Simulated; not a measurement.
# CaNi5: bonding charge in real space, part 2 of 3

For CaNi5 at its listed geometry, this session asks how the density differs from that of free atoms, which states sit where, how the density follows a moved atom, where an added electron goes and how compression changes the bonding charge.

DFT PBE, scalar-relativistic, plane waves, PAW. The steps go on from the part before.

### Step 5. Moving Ni4 by 0.05 Å

The shift is (0.047, 0.007, -0.014) Å; all periodic copies of the atom move with it.

Input file input.yaml:

```yaml
crystal:
  lattice:
    - [4.8749353285, 0.0, 0.0]
    - [-2.4374676643, 4.2218178363, 0.0]
    - [0.0, 0.0, 3.89506798]
  atoms:
    - { symbol: Ca, position: [0.0, 0.0, 0.0], spin: -0.03 }
    - { symbol: Ni, position: [0.5, 0.0, 0.5], spin: 0.51 }
    - { symbol: Ni, position: [0.5, 0.5, 0.5], spin: 0.51 }
    - { symbol: Ni, position: [0.0105514345, 0.5016425628, 0.4963516571], spin: 0.51 }
    - { symbol: Ni, position: [0.33333333, 0.66666667, 0.0], spin: 0.45 }
    - { symbol: Ni, position: [0.66666667, 0.33333333, 0.0], spin: 0.45 }
magnetization:
  spin_polarized: true
basis:
  ecutwfc: 420
  fft_grid_basis: typed
kpoints:
  mp_grid: { grid: [9, 9, 10] }
hamiltonian:
  xc: pbe
  pseudopotentials: { kind: paw }
scf:
  occupations: { method: gaussian, width: 0.05 }
output:
  forces: true
  stress: true
  eigenvalues: true
  bader: true
  write_density: true
  volumetric_format: npy
  populations: true
```

Run with:

```bash
dft run input.yaml --threads 2 --pin off --max-ram 4096MiB --backend cpu --events-out ev --progress --plain --runs-dir out
```

Log, shortened:

```text
Warning: RAYON_NUM_THREADS=2 ignored (pool sized by the plan → 2); use --threads N
[...]
Pseudopotentials: kind: paw
Pseudopotential: Ca, paw, valence charge 10, recommended cutoff 420 eV (normal), Ca.paw
Pseudopotential: Ni, paw, valence charge 18, recommended cutoff 420 eV (normal), Ni.paw
Functional definition: PBE
[...]
Crystal: 6 atoms, lattice volume = 80.165 Å³
[...]
     3     Ni     17.9663     0.4991
     4     Ni     17.9754     0.4455
     5     Ni     17.9764     0.4354
  spilling = 0.014592 (of n_electrons = 100.000000)
--- Bader charges: 6 sites ---
  site symbol  charge [e]  shift [e]    m [muB]
     0     Ca      1.3015     0.0001    -0.0422
     1     Ni     -0.2648     0.0000     0.4734
     2     Ni     -0.2646     0.0000     0.4737
     3     Ni     -0.2648     0.0000     0.4744
     4     Ni     -0.2501     0.0000     0.4214
     5     Ni     -0.2574     0.0000     0.4114
  estimated error of the sums over rays = 7.4e-4 e
```

Run time: 19 min. Hardware: 2 threads of Arm Neoverse N1, shared host; peak memory 2.6 GiB.

Change of the density less the rigid motion of the neutral atom's own density.

About 0.05 e is rearranged in the cell. 

The force on it changes by 0.54 eV/Å along the move, against it: a stiffness of about 11 eV/Å² for this sublattice shift.

### Step 6. Adding 0.1 electron a cell

A uniform background keeps the cell neutral, and the atoms stay fixed.

Input file input.yaml:

```yaml
crystal:
  lattice:
    - [4.8749353285, 0.0, 0.0]
    - [-2.4374676643, 4.2218178363, 0.0]
    - [0.0, 0.0, 3.89506798]
  atoms:
    - { symbol: Ca, position: [0.0, 0.0, 0.0], spin: -0.03 }
    - { symbol: Ni, position: [0.5, 0.0, 0.5], spin: 0.51 }
    - { symbol: Ni, position: [0.5, 0.5, 0.5], spin: 0.51 }
    - { symbol: Ni, position: [0.0, 0.5, 0.5], spin: 0.51 }
    - { symbol: Ni, position: [0.33333333, 0.66666667, 0.0], spin: 0.45 }
    - { symbol: Ni, position: [0.66666667, 0.33333333, 0.0], spin: 0.45 }
magnetization:
  spin_polarized: true
total_charge: -0.1
basis:
  ecutwfc: 420
  fft_grid_basis: typed
kpoints:
  mp_grid: { grid: [9, 9, 10] }
hamiltonian:
  xc: pbe
  pseudopotentials: { kind: paw }
scf:
  occupations: { method: gaussian, width: 0.05 }
output:
  forces: true
  stress: true
  eigenvalues: true
  bader: true
  write_density: true
  volumetric_format: npy
  populations: true
```

Run with:

```bash
dft run input.yaml --threads 2 --pin off --max-ram 4096MiB --backend cpu --events-out ev --progress --plain --runs-dir out
```

Log:

```text
Warning: RAYON_NUM_THREADS=2 ignored (pool sized by the plan → 2); use --threads N
[... 9 set-up lines as earlier in the session ...]
Crystal: 6 atoms, lattice volume = 80.165 Å³
Basis set: ecut = 420 eV, 1579 PW (Γ), exchange–correlation on 72×72×54 points (8 copies of the dense FFT grid, shifted against one another)
Bands: 62, of which v1, the nominal top of the filled ones, is band 50 counted from 1 (49 counted from 0)
[... 2 set-up lines as earlier in the session ...]
Magnetic group: BNS 191.233 (UNI 1463), of the structure as read, at distance tolerance 4.3e-5 Å
k-points: 72 of 810
[... 5 set-up lines as earlier in the session ...]
Initial density: superposition of atomic densities (chi_scale 0.1, normalization cell, long waves kept (reshape's long-wave potential 0.00 eV rms))
Starting moments: Σ|m| = 2.46 μB on 6 of 6 sites
[... 2 set-up lines as earlier in the session ...]
SCF iter   1: F=—  HF=-31015.622221 eV  |F-HF|=—  |Δ(HF+E_count)|=         —  Δρ=9.48e-2 (↑9.48e-2 ↓8.63e-2)  dr2=1.98e1  dr2_m=3.85e-2  M=1.773 μB ∫|m|=2.077 μB  β_m=0.30  ethr=3.10e-3  ⟨swp⟩=7.6  Hψ=37352  notcnv=0  defer=31
Mixer restart at iter 1: flushing history
preconditioner: auto → Kerker (q_TF=auto, 2.831 Å⁻¹)  [metal: Δε(μ)=0.001 eV  Ē_g=7.704 eV  σ=0.050 eV  W_gap=0.01  n_scr=26 (ndim 8)  ℏωp=31.6 eV  f_vac=0.000  D(μ)=9.23/eV (n_scr^D=136)]
spin=Collinear: Kerker preconditioning applied to the charge; magnetization (m = ρ↑ − ρ↓) channel mixes plain (no charge-response kernel on spin).
SCF iter   2: F=—  HF=-31009.384032 eV  |F-HF|=—  |Δ(HF+E_count)|=    6.24e0  Δρ=3.64e-2 (↑3.64e-2 ↓2.65e-2)  dr2=6.12e-1  dr2_m=5.02e-1  M=2.769 μB ∫|m|=3.163 μB  β_m=0.29  ethr=3.10e-3  ⟨swp⟩=3.0  Hψ=18326  notcnv=0  defer=640
SCF iter   3: F=—  HF=-31010.770039 eV  |F-HF|=—  |Δ(HF+E_count)|=    1.39e0  Δρ=2.75e-2 (↑2.75e-2 ↓1.78e-2)  dr2=3.58e-1  dr2_m=2.39e-1  M=2.694 μB ∫|m|=3.108 μB  β_m=0.64  ethr=6.11e-4  ⟨swp⟩=2.8  Hψ=14953  notcnv=0  defer=662
SCF iter   4: F=—  HF=-31014.092473 eV  |F-HF|=—  |Δ(HF+E_count)|=    3.32e0  Δρ=2.97e-2 (↑2.08e-2 ↓2.97e-2)  dr2=1.42e0  dr2_m=1.93e-2  M=2.285 μB ∫|m|=2.733 μB  β_m=0.82  ethr=3.58e-4  ⟨swp⟩=3.0  Hψ=16238  notcnv=0  defer=662
SCF iter   5: F=—  HF=-31014.440491 eV  |F-HF|=—  |Δ(HF+E_count)|=   3.48e-1  Δρ=1.87e-2 (↑1.87e-2 ↓1.60e-2)  dr2=7.13e-1  dr2_m=1.82e-2  M=2.200 μB ∫|m|=2.620 μB  β_m=0.72  ethr=3.58e-4  ⟨swp⟩=2.9  Hψ=15559  notcnv=0  defer=675
SCF iter   6: F=—  HF=-31014.636105 eV  |F-HF|=—  |Δ(HF+E_count)|=   1.96e-1  Δρ=1.64e-2 (↑1.26e-2 ↓1.64e-2)  dr2=2.78e-1  dr2_m=6.52e-2  M=2.151 μB ∫|m|=2.550 μB  β_m=0.53  ethr=3.58e-4  ⟨swp⟩=3.0  Hψ=17762  notcnv=0  defer=664
SCF iter   7: F=—  HF=-31014.613601 eV  |F-HF|=—  |Δ(HF+E_count)|=   2.25e-2  Δρ=8.49e-3 (↑8.49e-3 ↓5.25e-3)  dr2=5.66e-2  dr2_m=3.18e-2  M=2.130 μB ∫|m|=2.542 μB  β_m=0.64  ethr=2.77e-4  ⟨swp⟩=2.4  Hψ=13194  notcnv=0  defer=664
SCF iter   8: F=—  HF=-31014.615746 eV  |F-HF|=—  |Δ(HF+E_count)|=   2.15e-3  Δρ=2.07e-3 (↑1.08e-3 ↓2.07e-3)  dr2=1.53e-2  dr2_m=5.56e-4  M=2.146 μB ∫|m|=2.602 μB  β_m=0.88  ethr=5.66e-5  ⟨swp⟩=2.0  Hψ=11706  notcnv=0  defer=650
SCF iter   9: F=—  HF=-31014.616400 eV  |F-HF|=—  |Δ(HF+E_count)|=   6.54e-4  Δρ=3.59e-3 (↑3.59e-3 ↓3.51e-3)  dr2=1.01e-3  dr2_m=9.08e-3  M=2.148 μB ∫|m|=2.635 μB  β_m=0.94  ethr=1.53e-5  ⟨swp⟩=2.0  Hψ=13863  notcnv=0  defer=647
SCF iter  10: F=—  HF=-31014.615694 eV  |F-HF|=—  |Δ(HF+E_count)|=   7.07e-4  Δρ=4.86e-4 (↑2.41e-4 ↓4.86e-4)  dr2=2.78e-4  dr2_m=2.82e-5  M=2.135 μB ∫|m|=2.601 μB  β_m=0.97  ethr=1.00e-6  ⟨swp⟩=2.0  Hψ=13637  notcnv=0  defer=647
SCF iter  11: F=—  HF=-31014.615708 eV  |F-HF|=—  |Δ(HF+E_count)|=   1.45e-5  Δρ=1.82e-4 (↑1.11e-4 ↓1.82e-4)  dr2=5.41e-5  dr2_m=1.40e-6  M=2.136 μB ∫|m|=2.601 μB  β_m=0.99  ethr=2.78e-7  ⟨swp⟩=2.4  Hψ=12540  notcnv=0  defer=647
SCF iter  12: F=—  HF=-31014.615714 eV  |F-HF|=—  |Δ(HF+E_count)|=   6.04e-6  Δρ=8.63e-5 (↑4.42e-5 ↓8.63e-5)  dr2=1.06e-5  dr2_m=3.60e-7  M=2.136 μB ∫|m|=2.601 μB  β_m=0.99  ethr=5.41e-8  ⟨swp⟩=2.0  Hψ=12431  notcnv=0  defer=647
SCF iter  13: F=—  HF=-31014.615714 eV  |F-HF|=—  |Δ(HF+E_count)|=   1.62e-8  Δρ=4.96e-5 (↑3.37e-5 ↓4.96e-5)  dr2=3.67e-6  dr2_m=5.04e-8  M=2.136 μB ∫|m|=2.601 μB  β_m=0.80  ethr=1.06e-8  ⟨swp⟩=2.0  Hψ=12595  notcnv=0  defer=647
SCF iter  14: F=—  HF=-31014.615714 eV  |F-HF|=—  |Δ(HF+E_count)|=   5.98e-7  Δρ=1.66e-5 (↑1.02e-5 ↓1.66e-5)  dr2=3.53e-7  dr2_m=1.64e-8  M=2.136 μB ∫|m|=2.601 μB  β_m=0.90  ethr=3.66e-9  ⟨swp⟩=2.0  Hψ=12695  notcnv=0  defer=647
SCF iter  15: F=—  HF=-31014.615714 eV  |F-HF|=—  |Δ(HF+E_count)|=   2.77e-8  Δρ=8.62e-6 (↑3.46e-6 ↓8.62e-6)  dr2=8.75e-8  dr2_m=5.68e-9  M=2.136 μB ∫|m|=2.601 μB  β_m=0.95  ethr=3.53e-10  ⟨swp⟩=2.0  Hψ=14519  notcnv=0  defer=647
SCF iter  16: F=—  HF=-31014.615714 eV  |F-HF|=—  |Δ(HF+E_count)|=   1.34e-8  Δρ=9.93e-6 (↑5.52e-6 ↓9.93e-6)  dr2=1.42e-7  dr2_m=4.03e-9  M=2.136 μB ∫|m|=2.601 μB  β_m=0.96  ethr=8.74e-11  ⟨swp⟩=2.0  Hψ=13602  notcnv=0  defer=647
SCF iter  17: F=-31014.615714 eV  HF=-31014.615714 eV  |F-HF|=4.17e-9  |Δ(HF+E_count)|=   9.95e-9  Δρ=1.88e-6 (↑9.80e-7 ↓1.88e-6)  dr2=4.92e-9  dr2_m=1.81e-10  M=2.136 μB ∫|m|=2.601 μB  ethr=8.74e-11  ⟨swp⟩=8.0  Hψ=35573  notcnv=0
SCF 1 converged in 17 iterations: F = -31014.615714 eV  dr2 = 4.92e-9
SCF converged after 17 iterations
Magnetization: 2.1361 μB (51.1181 up, 48.9819 down)
Absolute magnetization: 2.6031 μB (∫|ρ↑−ρ↓|, with the PAW one-centre terms)
Spin contamination: 0.0343 ħ² per cell (⟨S²⟩ above its minimum at these occupations)
Per-site moments (μB) at R_I (Å): [(-0.03052254039252024, 1.160999904980745), (0.497521019894627, 0.9911427257799826), (0.4975210198946264, 0.9911427257799826), (0.4975210198946261, 0.9911427257799826), (0.43236609488577893, 0.9911427257799826), (0.4323660948857788, 0.9911427257799826)]
Free energy (F): -31014.615714 eV
Harris-Foulkes:  -31014.615714 eV  (|F-HF|=4.17e-9)
Internal energy: -31014.608370 eV  (E = F + TS)
E sigma→0 (E₀):  -31014.612042 eV
Entropy (-TS):   -0.007344 eV (-1.224 meV/atom)
Fermi energy:    14.758746 eV
--- Per-component energies (eV) ---
  E_band       = -1760.014715
  E_kinetic    = 1699.740514
  E_local      = -21394.655932  (includes V_loc(G=0)·N_el)
  E_nonlocal   = 3246.142942
  E_hartree    = 9055.074350
  E_xc         = -563.565990
  E_vxc        = -720.948290  (∫ρ·V_xc dr)
  E_paw        = -9012.130599  (= ΣΔE_a)
  E_vpaw       = -2700.438466  (= ΣTr[D̂ρ^β])
  E_aug_tail   = 0.002986  (compensation charges beyond the density's cutoff)
  E_ewald      = -14045.216642
  E_smearing   = -0.007344  (= −TS)
  E_closure    = -0.000000  (closes the sum)
  E_deformation_potential = -2.409911  (in the stress; not in F)
  Σ components = -31014.615714   (vs F -31014.615714, Δ=0.00e0)
--- Forces (eV/Å), atoms counted from 1 ---
  atom   1  Ca     0.00000000    -0.00000000     0.00000000
  atom   2  Ni     0.00000000     0.00000000     0.00000000
  atom   3  Ni    -0.00000000    -0.00000000    -0.00000000
  atom   4  Ni    -0.00000000     0.00000000     0.00000000
  atom   5  Ni     0.00000000    -0.00000000     0.00000000
  atom   6  Ni    -0.00000000     0.00000000    -0.00000000
  max |Σ_I F_I| component: 2.31e-18 eV/Å
--- Stress (GPa, compression-positive) ---
        3.292677      -0.000000      -0.000000
        0.000000       3.292677      -0.000000
       -0.000000      -0.000000       4.372251
  P = ⅓ Tr σ = 3.6525 GPa (36.525 kbar)
--- Band table (eV; the first three rows and the last of 144) ---
  k-point 0 ↑: bands = ["-88.5400", "-88.5158", "-88.5158", "-88.3027", "-88.3019", "-49.2010", "-49.0886", "-49.0455", "-49.0455", "-48.9606", "-48.9392", "-48.9392", "-48.8342", "-48.7208", "-48.7208", "-48.6590", "-48.5846", "-48.5846", "-48.5610", "-48.5610", "-24.8818", "-5.9909", "-5.9909", "-5.9353", "6.9393", "10.3791", "11.4237", "11.4237", "11.4308", "11.5217", "11.5217", "11.7337", "11.7908", "11.7908", "12.0190", "12.5858", "12.5858", "13.0593", "13.0593", "13.3964", "13.3964", "13.4502", "13.8051", "13.8363", "13.8363", "14.0795", "14.0795", "14.5860", "14.6555", "14.6555", "16.0569", "16.4384", "16.7571", "16.7571", "17.5177", "17.5177", "18.0118", "20.2223", "20.2223", "22.9940", "22.9940", "23.1462"]
  k-point 1 ↑: bands = ["-88.5399", "-88.5158", "-88.5158", "-88.3029", "-88.3019", "-49.2054", "-49.0825", "-49.0452", "-49.0452", "-48.9561", "-48.9407", "-48.9407", "-48.8405", "-48.7207", "-48.7207", "-48.6590", "-48.5831", "-48.5831", "-48.5614", "-48.5614", "-24.8812", "-5.9901", "-5.9901", "-5.9451", "7.0495", "10.4041", "11.1793", "11.3693", "11.3693", "11.5603", "11.5603", "11.7523", "11.8235", "11.8235", "12.3517", "12.6632", "12.6632", "12.9410", "12.9410", "13.3983", "13.5414", "13.5414", "13.8012", "13.8397", "13.8397", "14.0889", "14.0889", "14.5419", "14.5419", "14.5860", "15.7919", "16.0410", "16.7111", "16.7111", "17.4427", "17.4427", "18.4034", "20.4080", "20.4080", "22.9373", "22.9373", "23.5379"]
  k-point 2 ↑: bands = ["-88.5394", "-88.5158", "-88.5158", "-88.3034", "-88.3019", "-49.2162", "-49.0646", "-49.0443", "-49.0443", "-48.9451", "-48.9446", "-48.9446", "-48.8588", "-48.7206", "-48.7206", "-48.6590", "-48.5791", "-48.5791", "-48.5624", "-48.5624", "-24.8798", "-5.9880", "-5.9880", "-5.9704", "7.3738", "10.4563", "10.8438", "11.2513", "11.2513", "11.6687", "11.6687", "11.7926", "11.9144", "11.9144", "12.7791", "12.7791", "12.8267", "12.8267", "12.9201", "13.2514", "13.7821", "13.7821", "13.7910", "13.8485", "13.8485", "14.1404", "14.1404", "14.2444", "14.2444", "14.5861", "14.6509", "15.9877", "16.5719", "16.5719", "17.2560", "17.2560", "19.0303", "20.9053", "20.9053", "22.7409", "22.7409", "23.8013"]
  k-point 71 ↓: bands = ["-87.9062", "-87.9062", "-87.8949", "-87.7666", "-87.7666", "-48.4947", "-48.4947", "-48.3680", "-48.3530", "-48.3511", "-48.3511", "-48.3022", "-48.3022", "-48.1923", "-48.1547", "-48.1547", "-48.0904", "-48.0903", "-48.0903", "-48.0893", "-24.8988", "-6.0571", "-6.0185", "-6.0185", "10.6447", "10.6447", "10.9610", "10.9610", "11.6129", "11.8350", "12.3906", "12.3906", "12.4063", "12.5158", "12.5158", "13.0696", "13.0696", "13.1156", "13.1156", "13.2895", "13.4477", "13.8559", "13.9149", "13.9149", "14.2547", "14.3814", "14.3814", "14.3871", "14.4354", "14.9598", "14.9598", "15.5551", "15.5551", "16.1658", "16.6569", "19.8059", "19.8059", "19.8452", "19.8452", "21.1482", "24.4870", "24.4870"]
--- Löwdin populations: 6 sites ---
  site symbol       q [e]    m [muB]
     0     Ca      8.6964    -0.0133
     1     Ni     17.9793     0.4832
     2     Ni     17.9793     0.4832
     3     Ni     17.9793     0.4832
     4     Ni     17.9888     0.4242
     5     Ni     17.9888     0.4242
  spilling = 0.014864 (of n_electrons = 100.100000)
--- Bader charges: 6 sites ---
  site symbol  charge [e]  shift [e]    m [muB]
     0     Ca      1.2916     0.0001    -0.0417
     1     Ni     -0.2829     0.0000     0.4590
     2     Ni     -0.2829     0.0000     0.4590
     3     Ni     -0.2829     0.0000     0.4590
     4     Ni     -0.2714     0.0000     0.4005
     5     Ni     -0.2714     0.0000     0.4005
  estimated error of the sums over rays = 7.1e-4 e
```

Run time: 2 min. Hardware: 2 threads of Arm Neoverse N1, shared host; peak memory 0.75 GiB.

Change of density for each electron added.

Density after less before, for each carrier, in a lattice plane of the grid's cell (edges 4.87 and 4.87 Å, at 0.000 of the third edge), which holds Ca and Ni.

Ten even steps from '0' (8.06 × 10⁻³ per Å³) to '9' (90.33 × 10⁻³ per Å³):
```
110000000000000000000011
000000000000000000000011
000000000000000000000000
000001110000111000000000
000011112320111000000000
000000148730100000000000
000000389610000000000000
000000354200000000010000
000000110000000001111000
000001110000000001110000
000011110000000001100000
000001000000000245300000
000000000000001698300000
000000000000103784100000
000000000011102321111000
000000000011100001110000
000000000000000000000000
011000000000000000000000
111000000000000000000001
111000000000000000000011
```
Columns run along the first of these edges and rows up along the second, over one cell in 24 and 20 even steps from the bottom left corner. Atoms in the plane (fractional): Ca at (0.00, 0.00), Ni at (0.33, 0.67), Ni at (0.67, 0.33).

*Where does the doped charge go?*

- In space (atomic cells sized by Bader volumes, not orbital character) the change of density that the added electron brings, screening included, divides as Ni about 85 % and Ca about 15 %; this need not match the band edge's orbital character.
- Outside the cores it is densest at the edge of the Ni core regions.
- There is almost no counter-flow of charge.
- The cell's moment goes from 2.21 to 2.14 μB.

(Continued in part 3 of 3.)
